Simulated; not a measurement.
**Ba⁺ in [Xe] 6s1: an all-electron calculation**

Wanted: eigenvalues, radial structure and energy terms of the barium ion Ba+.

The numbers are computed with a radial shooting solver on a logarithmic mesh, Libxc functionals (non-relativistic Kohn-Sham, PBE, spin-polarised, spherical densities, point nucleus; open shells are filled with parallel spins first), except any that are marked as measured or tabulated.

**What was measured.**

NIST reports: ionisation energy of Ba⁺ 10.0038 eV.

The results are compared with them further down.

## Step 1: The system

```
element       : barium (Z = 56)
charge        : +1
electrons     : 55
configuration : [Xe] 6s1
```

Outer shells as boxes (Hund's rule):

Ba⁺
```
[Xe] core
6s [↑ ]
```

In the logs a row gives level, spin channel, occupation and eigenvalue; Etot, Ekin, Encl (electron-nucleus), Eh (Hartree) and Exc are energies, all in hartree; err is the last residual, it the number of iterations.

## Step 2: Self-consistent calculation

Settings of this run:

```text
Z 56
configuration [Xe] 6s1
relativity non-relativistic
functional pbe,pbe
spin polarised
nucleus point
```

On the command line:

```
python run_ks.py task.json out
```

The same process makes all the runs of this session.

Log:

```text
1s      1   1.0000       -1307.25484956
2s      1   1.0000        -201.20597640
2p      1   3.0000        -189.86276476
3s      1   1.0000         -42.60749695
3p      1   3.0000         -37.75636601
3d      1   5.0000         -28.72837613
4s      1   1.0000          -8.48594247
4p      1   3.0000          -6.71499250
4d      1   5.0000          -3.63636218
5s      1   1.0000          -1.35634237
5p      1   3.0000          -0.89824079
6s      1   1.0000          -0.27965000
1s      2   1.0000       -1307.25457170
2s      2   1.0000        -201.20578867
2p      2   3.0000        -189.86258361
3s      2   1.0000         -42.60723292
3p      2   3.0000         -37.75610429
3d      2   5.0000         -28.72813836
4s      2   1.0000          -8.48537945
4p      2   3.0000          -6.71437628
4d      2   5.0000          -3.63555704
5s      2   1.0000          -1.35321637
5p      2   3.0000          -0.89361170
6s      2   0.0000          -0.24914866
Etot -7885.545823109572
Ekin 7882.8723777514315
Encl -18664.344578055418
Eh 3087.0756321758026
Exc -191.1492549813887
err 5.122616164286047e-09
it 14
```

Residual by iteration: 2.7e+00, 1.9e+00, 4.6e-02, 8.5e-03, 3.7e-03, 2.4e-03, 1.5e-04, 5.1e-05, 6.4e-06, 2.2e-07, 1.0e-07, 3.1e-08, 5.1e-09, 5.1e-09.

## Step 3: Radial structure

From the orbitals of this run (lengths in bohr):

```
  level  occupation  energy (eV)      <r>  outermost maximum (interpolated)  90 % within  nodes
  1s up           1       -35572  0.02713                            0.0180       0.0482      0
1s down           1       -35572  0.02713                            0.0180       0.0482      0
  2s up           1      -5475.1   0.1164                            0.0990        0.179      1
2s down           1      -5475.1   0.1164                            0.0990        0.179      1
  2p up           3      -5166.4  0.09900                            0.0773        0.160      0
2p down           3      -5166.4  0.09900                            0.0773        0.160      0
  3s up           1      -1159.4   0.3063                             0.280        0.448      2
3s down           1      -1159.4   0.3063                             0.280        0.448      2
  3p up           3      -1027.4   0.2964                             0.267        0.443      1
3p down           3      -1027.4   0.2964                             0.267        0.443      1
  3d up           5      -781.74   0.2671                             0.216        0.417      0
3d down           5      -781.73   0.2671                             0.216        0.417      0
  4s up           1      -230.91   0.7037                             0.653         1.01      3
4s down           1      -230.90   0.7037                             0.653         1.01      3
  4p up           3      -182.72   0.7282                             0.666         1.06      2
4p down           3      -182.71   0.7281                             0.666         1.06      2
  4d up           5      -98.950   0.7958                             0.693         1.20      1
4d down           5      -98.929   0.7957                             0.693         1.20      1
  5s up           1      -36.908    1.707                              1.54         2.45      4
5s down           1      -36.823    1.704                              1.54         2.45      4
  5p up           3      -24.442    1.934                              1.69         2.82      3
5p down           3      -24.316    1.925                              1.69         2.81      3
  6s up           1       -7.610    4.453                              4.01         6.38      5
```

The radial density on a logarithmic grid:

```
r (bohr)  4πr²ρ (e/bohr)
 0.00104           1.504
 0.00165           3.551
 0.00261           7.942
 0.00415           16.91
 0.00655           32.21
  0.0104           53.11
  0.0164           69.05
  0.0261           67.73
  0.0412           63.80
  0.0656           86.24
   0.103           87.54
   0.165           70.64
   0.260           76.75
   0.413           30.90
   0.657           33.00
    1.04           13.49
    1.65           6.583
    2.60           2.101
    4.13          0.4000
    6.52         0.08283
```

Electron localisation function: r (bohr), ELF and a bar.

```
 0.000893  1.00 ##############################
  0.00142  1.00 ##############################
  0.00224  1.00 ##############################
  0.00357  1.00 ##############################
  0.00562  1.00 ##############################
  0.00895  1.00 ##############################
   0.0141  0.98 #############################
   0.0224  0.82 #########################
   0.0354  0.36 ###########
   0.0563  0.51 ###############
   0.0889  0.73 ######################
    0.141  0.35 ###########
    0.223  0.68 ####################
    0.355  0.47 ##############
    0.560  0.55 ################
    0.890  0.62 ###################
     1.40  0.36 ###########
     2.23  0.76 #######################
     3.52  0.17 #####
     5.60  0.98 #############################
```

Slater integrals of the outer shells (eV):

```
integral  shells   value
      F0  6s, 6s   5.500
      F0  6s, 5p   6.790
      G1  6s, 5p   0.514
      F0  6s, 5s   6.882
      G0  6s, 5s   0.305
      F0  6s, 4d   7.249
      G2  6s, 4d   0.185
      F0  5p, 5p  12.677
      F2  5p, 5p   6.842
      F0  5p, 5s  13.419
```

X-ray form factor f at sin θ/λ (1/Å): 0.05: 53.84, 0.15: 47.80, 0.25: 41.30, 0.4: 33.65, 0.6: 26.44, 1: 17.95, 1.5: 12.89.

## Step 4: What came out

| quantity | value |
| --- | --- |
| total energy | -7885.5458 hartree |
| exchange-correlation share of it | 2.42 % |
| −T/E | 0.9997 |
| highest occupied level | 6s up, -7.610 eV |
| most extended occupied level | 6s up, <r> = 4.45 bohr |
| radius at density 0.001 e/bohr³ | 4.77 bohr |
| maxima of the radial density | 4 |
| ionisation energy, NIST | 10.004 (exp.) eV |

What this shows: 6 principal shells are occupied and 4 maxima appear in the radial density; where shells overlap, one shows as a shoulder or not at all. The ratio −T/E is 0.9997; for a non-relativistic Coulomb system it is 1 up to the kinetic part of correlation. The top level binds by 7.610 eV, 76 % of the NIST ionisation energy of 10.004 eV; the potential of a semilocal functional falls off too fast, so its top eigenvalue is too shallow. Relativity is left out here, which matters for elements this heavy.

Cost: the run behind this needed 0.21 s of wall time on one thread (processor not recorded).
